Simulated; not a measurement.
**The tantalum atom (quartet): from Hartree-Fock to the top rungs, def2-SVPD**

Aim: climb from Hartree-Fock through coupled cluster and multireference methods for the tantalum atom (quartet) at one geometry and basis, and see what each rung misses.

Computed with an electronic-structure code, Gaussian basis. Level: def2-SVPD, core rule «outside noble gas», up to 4 orbitals frozen.

Plan: UHF; CCSD(T) on ROHF; CCSD(T) on UHF; CISD; CCSDT(Q) on ROHF; CCSDT(Q) on UHF; CISDTQ; CASSCF and MRCISD+Q, 5 electrons in 6 orbitals; CASSCF and MRCISD+Q(relaxed), 5 electrons in 6 orbitals; CASSCF and NEVPT4(SD), 5 electrons in 6 orbitals; CASSCF and NEVPT2, 5 electrons in 6 orbitals; Full CI.

### Step 1. The atom

A free atom, in its lowest state of this spin that the program finds. No spin-orbit coupling is included. Elements past krypton take def2 core potentials.

1 atom, charge 0, spin multiplicity 4.

In the tables R marks a restricted open-shell determinant and U an unrestricted one; 'valence' is the active space of 5 electrons in 6 orbitals; energies count from the table's Hartree-Fock row.

### Step 2. UHF

Contents of in.yaml:

```yaml
crystal:
  periodic: [false, false, false]
  atoms:
    - {symbol: Ta, position_ang: [0.000000, 0.000000, 0.000000]}
basis:
  gaussian: {orbitals: def2-SVPD}
magnetization: {spin_polarized: true, initial_magnetization: 3}
hamiltonian: {xc: hf}
output: {orbitals: {seedname: orbitals}}
```

Launch:

```
dft run in.yaml --threads 1 --pin off --events-out ev --progress --plain --max-ram 2393MiB
```

What it wrote:

```text
Functional definition: HF
  name "HF"
  cite "Fock, Z. Phys. 61, 126 (1930) doi:10.1007/BF01340294"
  parent pbe
  exchange = exact_x
  correlation = 0
202 factors; integrals over basis functions are off by at most 2.1e-4 eV
mean field evaluation 1: about -1530.8018 eV, gradient 6.9e0 eV
mean field evaluation 2: about -1530.8033 eV, gradient 6.9e0 eV
mean field evaluation 4: about -1531.4048 eV, gradient 6.9e-1 eV
mean field evaluation 8: about -1531.4228 eV, gradient 2.3e-2 eV
mean field evaluation 16: about -1531.4684 eV, gradient 4.8e-1 eV
mean field evaluation 32: about -1531.4228 eV, gradient 1.4e-5 eV
mean field evaluation 64: about -1531.4679 eV, gradient 5.8e-1 eV
mean field evaluation 96: about -1531.6114 eV, gradient 1.5e-1 eV
mean field evaluation 128: about -1531.4531 eV, gradient 1.0e0 eV
mean field evaluation 160: about -1531.6152 eV, gradient 3.0e-3 eV
mean field evaluation 192: about -1531.6152 eV, gradient 2.1e-3 eV
mean field evaluation 224: about -1531.6151 eV, gradient 1.6e-2 eV
mean field evaluation 256: about -1531.4908 eV, gradient 7.9e-1 eV
mean field evaluation 288: about -1531.6139 eV, gradient 9.8e-2 eV
mean field evaluation 320: about -1531.6095 eV, gradient 1.5e-1 eV
mean field evaluation 352: about -1531.4228 eV, gradient 1.5e-5 eV
mean field evaluation 384: about -1531.6152 eV, gradient 2.2e-4 eV
mean field -1531.61518328 eV, -56.2858198194 hartree, gradient 2.6e-5 eV, S^2 3.774442; 4 other end points of the search recorded, 0 dependent functions left out
reference -1531.61518328 eV, -56.2858198194 hartree; 8, 5 occupied and 27, 30 virtual orbitals, 202 factors
Total energy: -1531.61518328 eV, -56.2858198194 hartree
```

Wall time 0.57 s (1 thread of Intel Xeon 6975P-C, shared host).

From the report: ⟨S²⟩ of the determinant 3.774 (pure quartet: 3.75).

### Step 3. CCSD(T) on ROHF

Contents of in.yaml:

```yaml
crystal:
  periodic: [false, false, false]
  atoms:
    - {symbol: Ta, position_ang: [0.000000, 0.000000, 0.000000]}
basis:
  gaussian: {orbitals: def2-SVPD}
magnetization: {spin_polarized: false, initial_magnetization: 3}
correlation: {method: ccsd_t, electrons: outside_noble_gas}
```

Same command.

What it wrote, shortened:

```text
Functional definition: HF
  name "HF"
  cite "Fock, Z. Phys. 61, 126 (1930) doi:10.1007/BF01340294"
  parent pbe
[...]
202 factors; integrals over basis functions are off by at most 2.1e-4 eV
[...]
mean field -1531.45132492 eV, -56.2797981360 hartree, gradient 4.1e-6 eV, S^2 3.750000; 19 other end points of the search recorded, 0 dependent functions left out
[...]
determinant -1531.45132492 eV, -56.2797981360 hartree, with singles and doubles -1533.39773622 eV, -56.3513274319 hartree
determinant -1531.27032666 eV, -56.2731465724 hartree, with singles and doubles -1533.27461741 eV, -56.3468028991 hartree
determinant -1530.67471149 eV, -56.2512581187 hartree, with singles and doubles -1532.81975658 eV, -56.3300870719 hartree
determinant -1529.01870680 eV, -56.1904010689 hartree, with singles and doubles -1530.77474585 eV, -56.2549343138 hartree
[...]
determinant -1528.99691411 eV, -56.1896002023 hartree, with singles and doubles -1530.77181411 eV, -56.2548265742 hartree
determinant -1528.94343119 eV, -56.1876347411 hartree, with singles and doubles -1530.73149370 eV, -56.2533448263 hartree
determinant -1531.45132492 eV, -56.2797981360 hartree, with singles and doubles -1533.38777312 eV, -56.3509612946 hartree
determinant -1531.27032666 eV, -56.2731465724 hartree, with singles and doubles -1533.28348042 eV, -56.3471286087 hartree
[...]
4 core orbitals not correlated: weight in the atoms' cores, before any rotation towards them, 1.000 or more for the frozen orbitals, at most 0.000 for the correlated occupied ones
reference -1531.45132492 eV, -56.2797981360 hartree; 4, 1 occupied and 27, 30 virtual orbitals, 202 factors
second order -1.51221565 eV of doubles, -0.02906866 eV of singles
cycle   1  -1.93644816 eV  change    3.5e-8 eV  update   6.6e-6
cycle   2  -1.93644866 eV  change   -5.0e-7 eV  update   6.0e-6
perturbative correction -0.07809609 eV, -0.0028699782 hartree
Total energy: -1533.46586967 eV, -56.3538312899 hartree
```

Wall time 3 s (1 thread of Intel Xeon 6975P-C, shared host).

From the report: correlation -2.0145 eV; T1 0.024; largest double amplitude 0.08.

### Step 4. CCSD(T) on UHF

Contents of in.yaml:

```yaml
crystal:
  periodic: [false, false, false]
  atoms:
    - {symbol: Ta, position_ang: [0.000000, 0.000000, 0.000000]}
basis:
  gaussian: {orbitals: def2-SVPD}
magnetization: {spin_polarized: true, initial_magnetization: 3}
correlation: {method: ccsd_t, electrons: outside_noble_gas}
```

The command is unchanged.

What it wrote, shortened:

```text
Functional definition: HF
  name "HF"
  cite "Fock, Z. Phys. 61, 126 (1930) doi:10.1007/BF01340294"
  parent pbe
[...]
202 factors; integrals over basis functions are off by at most 2.1e-4 eV
[...]
mean field -1531.61518328 eV, -56.2858198194 hartree, gradient 5.6e-6 eV, S^2 3.774442; 27 other end points of the search recorded, 0 dependent functions left out
determinant -1531.61518328 eV, -56.2858198194 hartree, with singles and doubles -1533.48186137 eV, -56.3544189740 hartree
determinant -1531.42284837 eV, -56.2787516421 hartree, with singles and doubles -1533.35936130 eV, -56.3499171794 hartree
determinant -1530.79102921 eV, -56.2555327161 hartree, with singles and doubles -1532.88185482 eV, -56.3323691399 hartree
determinant -1529.65628871 eV, -56.2138317717 hartree, with singles and doubles -1531.26474363 eV, -56.2729413999 hartree
[...]
determinant -1529.01279531 eV, -56.1901838256 hartree, with singles and doubles -1530.78667165 eV, -56.2553725787 hartree
determinant -1528.67862870 eV, -56.1779034291 hartree, with singles and doubles -1530.51701888 eV, -56.2454630221 hartree
determinant -1531.61518328 eV, -56.2858198194 hartree, with singles and doubles -1533.47971079 eV, -56.3543399415 hartree
determinant -1531.42284837 eV, -56.2787516421 hartree, with singles and doubles -1533.36757643 eV, -56.3502190801 hartree
4 core orbitals not correlated: weight in the atoms' cores, before any rotation towards them, 0.999 or more for the frozen orbitals, at most 0.000 for the correlated occupied ones
reference -1531.61518328 eV, -56.2858198194 hartree; 4, 1 occupied and 27, 30 virtual orbitals, 202 factors
second order -1.46037826 eV of doubles, -0.00000000 eV of singles
cycle   1  -1.86452771 eV  change   -2.0e-7 eV  update   5.9e-6
perturbative correction -0.07295995 eV, -0.0026812287 hartree
Total energy: -1533.55267094 eV, -56.3570211777 hartree
```

It took 2.9 s on 1 thread of Intel Xeon 6975P-C, shared host.

From the report: ⟨S²⟩ of the determinant 3.774 (pure quartet: 3.75); correlation -1.9375 eV; T1 0.022; largest double amplitude 0.08.

### Step 5. CISD

Contents of in.yaml:

```yaml
crystal:
  periodic: [false, false, false]
  atoms:
    - {symbol: Ta, position_ang: [0.000000, 0.000000, 0.000000]}
basis:
  gaussian: {orbitals: def2-SVPD}
magnetization: {spin_polarized: false, initial_magnetization: 3}
correlation: {active_space: {ras: {orbitals: [1, 3, 27], electrons: 5, max_holes: 2, max_particles: 2}, fixed_orbitals: true}}
```

Same command.

What it wrote, shortened:

```text
Functional definition: HF
  name "HF"
  cite "Fock, Z. Phys. 61, 126 (1930) doi:10.1007/BF01340294"
  parent pbe
[...]
202 factors; integrals over basis functions are off by at most 2.1e-4 eV
[...]
mean field -1531.45132492 eV, -56.2797981360 hartree, gradient 4.1e-6 eV, S^2 3.750000; 15 other end points of the search recorded, 0 dependent functions left out
reference -1531.45132492 eV, -56.2797981360 hartree; 8, 5 occupied and 27, 30 virtual orbitals, 202 factors
state -1533.36865442 eV, -56.3502586952 hartree
Total energy: -1533.36865442 eV, -56.3502586952 hartree
```

Run time: 1 s. Hardware: 1 thread of Intel Xeon 6975P-C, shared host.

From the report: 5,899 determinants.

### Step 6. CCSDT(Q) on ROHF

Contents of in.yaml:

```yaml
crystal:
  periodic: [false, false, false]
  atoms:
    - {symbol: Ta, position_ang: [0.000000, 0.000000, 0.000000]}
basis:
  gaussian: {orbitals: def2-SVPD}
magnetization: {spin_polarized: false, initial_magnetization: 3}
correlation: {method: ccsdt_q, electrons: outside_noble_gas}
```

Same command.

What it wrote, shortened:

```text
Functional definition: HF
  name "HF"
  cite "Fock, Z. Phys. 61, 126 (1930) doi:10.1007/BF01340294"
  parent pbe
[...]
321 factors; integrals over basis functions are off by at most 2.4e-8 eV
[...]
mean field -1531.45134794 eV, -56.2797989819 hartree, gradient 4.7e-6 eV, S^2 3.750000; 21 other end points of the search recorded, 0 dependent functions left out
[...]
determinant -1531.45134794 eV, -56.2797989819 hartree, with singles and doubles -1533.40016371 eV, -56.3514166406 hartree
determinant -1531.27035011 eV, -56.2731474343 hartree, with singles and doubles -1533.27468437 eV, -56.3468053597 hartree
determinant -1530.67474104 eV, -56.2512592046 hartree, with singles and doubles -1532.81981060 eV, -56.3300890570 hartree
determinant -1529.01871068 eV, -56.1904012113 hartree, with singles and doubles -1530.77714302 eV, -56.2550224080 hartree
[...]
determinant -1528.99691747 eV, -56.1896003258 hartree, with singles and doubles -1530.77552144 eV, -56.2549628162 hartree
determinant -1528.48372932 eV, -56.1707410091 hartree, with singles and doubles -1530.42859996 eV, -56.2422136869 hartree
determinant -1531.45134794 eV, -56.2797989819 hartree, with singles and doubles -1533.38784406 eV, -56.3509639015 hartree
determinant -1531.27035011 eV, -56.2731474343 hartree, with singles and doubles -1533.28354843 eV, -56.3471311079 hartree
4 core orbitals not correlated: weight in the atoms' cores, before any rotation towards them, 1.000 or more for the frozen orbitals, at most 0.000 for the correlated occupied ones
reference -1531.45134794 eV, -56.2797989819 hartree; 4, 1 occupied and 27, 30 virtual orbitals, 321 factors
second order -1.51227227 eV of doubles, -0.02906890 eV of singles
cycle   1  -1.79623891 eV  change   -2.5e-1 eV  update   6.6e-2
[...]
cycle  19  -2.05409892 eV  change    2.9e-7 eV  update   5.9e-7
perturbative correction -0.00470056 eV, -0.0001727425 hartree
Total energy: -1533.51014743 eV, -56.3554584675 hartree
```

Run time: 4.6 s. Hardware: 1 thread of Intel Xeon 6975P-C, shared host.

From the report: correlation -2.0588 eV; T1 0.024; largest double amplitude 0.08.

### Step 7. CCSDT(Q) on UHF

Contents of in.yaml:

```yaml
crystal:
  periodic: [false, false, false]
  atoms:
    - {symbol: Ta, position_ang: [0.000000, 0.000000, 0.000000]}
basis:
  gaussian: {orbitals: def2-SVPD}
magnetization: {spin_polarized: true, initial_magnetization: 3}
correlation: {method: ccsdt_q, electrons: outside_noble_gas}
```

Same command.

What it wrote, shortened:

```text
Functional definition: HF
  name "HF"
  cite "Fock, Z. Phys. 61, 126 (1930) doi:10.1007/BF01340294"
  parent pbe
[...]
321 factors; integrals over basis functions are off by at most 2.4e-8 eV
[...]
mean field -1531.61520771 eV, -56.2858207174 hartree, gradient 5.4e-6 eV, S^2 3.774442; 26 other end points of the search recorded, 0 dependent functions left out
determinant -1531.61520771 eV, -56.2858207174 hartree, with singles and doubles -1533.48542956 eV, -56.3545501025 hartree
determinant -1531.42287304 eV, -56.2787525487 hartree, with singles and doubles -1533.35943103 eV, -56.3499197419 hartree
determinant -1530.79105968 eV, -56.2555338359 hartree, with singles and doubles -1532.88191053 eV, -56.3323711873 hartree
determinant -1529.67509920 eV, -56.2145230446 hartree, with singles and doubles -1531.76128720 eV, -56.2911890394 hartree
[...]
determinant -1529.54049241 eV, -56.2095763364 hartree, with singles and doubles -1531.73202219 eV, -56.2901135702 hartree
determinant -1529.10168047 eV, -56.1934502949 hartree, with singles and doubles -1530.84775275 eV, -56.2576172676 hartree
determinant -1531.61520771 eV, -56.2858207174 hartree, with singles and doubles -1533.47978302 eV, -56.3543425960 hartree
determinant -1531.42287304 eV, -56.2787525487 hartree, with singles and doubles -1533.36764577 eV, -56.3502216280 hartree
4 core orbitals not correlated: weight in the atoms' cores, before any rotation towards them, 0.999 or more for the frozen orbitals, at most 0.000 for the correlated occupied ones
reference -1531.61520771 eV, -56.2858207174 hartree; 4, 1 occupied and 27, 30 virtual orbitals, 321 factors
second order -1.46044328 eV of doubles, -0.00000000 eV of singles
cycle   1  -1.71347013 eV  change   -2.5e-1 eV  update   6.9e-2
[...]
cycle  18  -1.97548839 eV  change   -1.5e-7 eV  update   2.8e-7
perturbative correction -0.00427889 eV, -0.0001572462 hartree
Total energy: -1533.59497499 eV, -56.3585758228 hartree
```

It took 5 s on 1 thread of Intel Xeon 6975P-C, shared host.

From the report: ⟨S²⟩ of the determinant 3.774 (pure quartet: 3.75); correlation -1.9798 eV; T1 0.023; largest double amplitude 0.08.

### Step 8. CISDTQ

Contents of in.yaml:

```yaml
crystal:
  periodic: [false, false, false]
  atoms:
    - {symbol: Ta, position_ang: [0.000000, 0.000000, 0.000000]}
basis:
  gaussian: {orbitals: def2-SVPD}
magnetization: {spin_polarized: false, initial_magnetization: 3}
correlation: {active_space: {ras: {orbitals: [1, 3, 27], electrons: 5, max_holes: 4, max_particles: 4}, fixed_orbitals: true}}
```

Launched as before.

What it wrote, shortened:

```text
Functional definition: HF
  name "HF"
  cite "Fock, Z. Phys. 61, 126 (1930) doi:10.1007/BF01340294"
  parent pbe
[...]
202 factors; integrals over basis functions are off by at most 2.1e-4 eV
[...]
mean field -1531.45132492 eV, -56.2797981360 hartree, gradient 4.1e-6 eV, S^2 3.750000; 15 other end points of the search recorded, 0 dependent functions left out
reference -1531.45132492 eV, -56.2797981360 hartree; 8, 5 occupied and 27, 30 virtual orbitals, 202 factors
state -1533.50922465 eV, -56.3554245560 hartree
Total energy: -1533.50922465 eV, -56.3554245560 hartree
```

Wall time 27 s (1 thread of Intel Xeon 6975P-C, shared host).

From the report: 250,605 determinants.

### Step 9. CASSCF and MRCISD+Q, 5 electrons in 6 orbitals

Contents of in.yaml:

```yaml
crystal:
  periodic: [false, false, false]
  atoms:
    - {symbol: Ta, position_ang: [0.000000, 0.000000, 0.000000]}
basis:
  gaussian: {orbitals: def2-SVPD}
magnetization: {spin_polarized: false, initial_magnetization: 3}
correlation: {method: fic_mrcisd_q, electrons: outside_noble_gas, active_space: {window: {electrons: 5, orbitals: 6}, shells: [{species: Ta, l: s, shell: 6}, {species: Ta, l: d, shell: 5}]}}
```

The command is unchanged.

What it wrote, shortened:

```text
Functional definition: HF
  name "HF"
  cite "Fock, Z. Phys. 61, 126 (1930) doi:10.1007/BF01340294"
  parent pbe
[...]
321 factors; integrals over basis functions are off by at most 2.4e-8 eV
[...]
mean field -1531.45134794 eV, -56.2797989819 hartree, gradient 4.5e-6 eV, S^2 3.750000; 16 other end points of the search recorded, 0 dependent functions left out
reference -1531.45134794 eV, -56.2797989819 hartree; 8, 5 occupied and 27, 30 virtual orbitals, 321 factors
state -1531.67255302 eV, -56.2879281185 hartree
contracted CI cycle   1: correlation 0.00000000 eV, 0.0000000000 hartree, residual 7.84e0 eV
contracted CI cycle   2: correlation -1.61739117 eV, -0.0594380293 hartree, residual 1.42e0 eV
contracted CI cycle   3: correlation -1.71870327 eV, -0.0631611801 hartree, residual 5.92e-1 eV
contracted CI cycle   4: correlation -1.73378080 eV, -0.0637152693 hartree, residual 1.77e-1 eV
contracted CI cycle   5: correlation -1.73535397 eV, -0.0637730820 hartree, residual 7.45e-2 eV
contracted CI cycle   6: correlation -1.73555868 eV, -0.0637806052 hartree, residual 2.37e-2 eV
contracted CI cycle   7: correlation -1.73558034 eV, -0.0637814011 hartree, residual 7.10e-3 eV
contracted CI cycle   8: correlation -1.73558232 eV, -0.0637814739 hartree, residual 2.20e-3 eV
contracted CI cycle   9: correlation -1.73558253 eV, -0.0637814815 hartree, residual 8.58e-4 eV
contracted CI cycle  10: correlation -1.73558256 eV, -0.0637814825 hartree, residual 3.19e-4 eV
state -1531.67255302 eV, -56.2879281185 hartree; corrected -1533.54943197 eV, -56.3569021478 hartree
Total energy: -1533.54943197 eV, -56.3569021478 hartree
Checks for a lower state left out: starts, orbital_swaps
```

It took 1.2 s on 1 thread of Intel Xeon 6975P-C, shared host.

From the report: 23 determinants; active occupations 1.93, 1.00, 1.00, 1.00, 0.04, 0.04.

### Step 10. CASSCF and MRCISD+Q(relaxed), 5 electrons in 6 orbitals

Contents of in.yaml:

```yaml
crystal:
  periodic: [false, false, false]
  atoms:
    - {symbol: Ta, position_ang: [0.000000, 0.000000, 0.000000]}
basis:
  gaussian: {orbitals: def2-SVPD}
magnetization: {spin_polarized: false, initial_magnetization: 3}
correlation: {method: fic_mrcisd_q_relaxed, electrons: outside_noble_gas, active_space: {window: {electrons: 5, orbitals: 6}, shells: [{species: Ta, l: s, shell: 6}, {species: Ta, l: d, shell: 5}]}}
```

The command is unchanged.

What it wrote, shortened:

```text
Functional definition: HF
  name "HF"
  cite "Fock, Z. Phys. 61, 126 (1930) doi:10.1007/BF01340294"
  parent pbe
[...]
321 factors; integrals over basis functions are off by at most 2.4e-8 eV
[...]
mean field -1531.45134794 eV, -56.2797989819 hartree, gradient 4.5e-6 eV, S^2 3.750000; 16 other end points of the search recorded, 0 dependent functions left out
reference -1531.45134794 eV, -56.2797989819 hartree; 8, 5 occupied and 27, 30 virtual orbitals, 321 factors
state -1531.67255302 eV, -56.2879281185 hartree
contracted CI cycle   1: correlation 0.00000000 eV, 0.0000000000 hartree, residual 7.84e0 eV
contracted CI cycle   2: correlation -1.61739117 eV, -0.0594380293 hartree, residual 1.44e0 eV
contracted CI cycle   3: correlation -1.71366394 eV, -0.0629759882 hartree, residual 7.73e-1 eV
contracted CI cycle   4: correlation -1.73866221 eV, -0.0638946578 hartree, residual 3.40e-1 eV
contracted CI cycle   5: correlation -1.74337680 eV, -0.0640679158 hartree, residual 1.16e-1 eV
contracted CI cycle   6: correlation -1.74401952 eV, -0.0640915354 hartree, residual 5.83e-2 eV
contracted CI cycle   7: correlation -1.74415579 eV, -0.0640965430 hartree, residual 2.34e-2 eV
contracted CI cycle   8: correlation -1.74417963 eV, -0.0640974190 hartree, residual 8.99e-3 eV
contracted CI cycle   9: correlation -1.74418246 eV, -0.0640975233 hartree, residual 3.34e-3 eV
contracted CI cycle  10: correlation -1.74418293 eV, -0.0640975403 hartree, residual 1.31e-3 eV
contracted CI cycle  11: correlation -1.74418300 eV, -0.0640975428 hartree, residual 4.82e-4 eV
state -1531.67255302 eV, -56.2879281185 hartree; corrected -1533.56023641 eV, -56.3572992035 hartree
Total energy: -1533.56023641 eV, -56.3572992035 hartree
Checks for a lower state left out: starts, orbital_swaps
```

Run time: 0.84 s. Hardware: 1 thread of Intel Xeon 6975P-C, shared host.

From the report: 23 determinants; active occupations 1.93, 1.00, 1.00, 1.00, 0.04, 0.04.

### Step 11. CASSCF and NEVPT4(SD), 5 electrons in 6 orbitals

Contents of in.yaml:

```yaml
crystal:
  periodic: [false, false, false]
  atoms:
    - {symbol: Ta, position_ang: [0.000000, 0.000000, 0.000000]}
basis:
  gaussian: {orbitals: def2-SVPD}
magnetization: {spin_polarized: false, initial_magnetization: 3}
correlation: {method: fic_nevpt4_sd, electrons: outside_noble_gas, active_space: {window: {electrons: 5, orbitals: 6}, shells: [{species: Ta, l: s, shell: 6}, {species: Ta, l: d, shell: 5}]}}
```

The command is unchanged.

What it wrote, shortened:

```text
Functional definition: HF
  name "HF"
  cite "Fock, Z. Phys. 61, 126 (1930) doi:10.1007/BF01340294"
  parent pbe
[...]
321 factors; integrals over basis functions are off by at most 2.4e-8 eV
[...]
mean field -1531.45134794 eV, -56.2797989819 hartree, gradient 4.5e-6 eV, S^2 3.750000; 16 other end points of the search recorded, 0 dependent functions left out
reference -1531.45134794 eV, -56.2797989819 hartree; 8, 5 occupied and 27, 30 virtual orbitals, 321 factors
state -1531.67255302 eV, -56.2879281185 hartree
state -1531.67255302 eV, -56.2879281185 hartree; corrected -1533.35133468 eV, -56.3496222066 hartree
Total energy: -1533.35133468 eV, -56.3496222066 hartree
Checks for a lower state left out: starts, orbital_swaps
```

Run time: 1.1 s. Hardware: 1 thread of Intel Xeon 6975P-C, shared host.

From the report: 23 determinants; active occupations 1.93, 1.00, 1.00, 1.00, 0.04, 0.04.

(Part 1 of 2 ends here.)
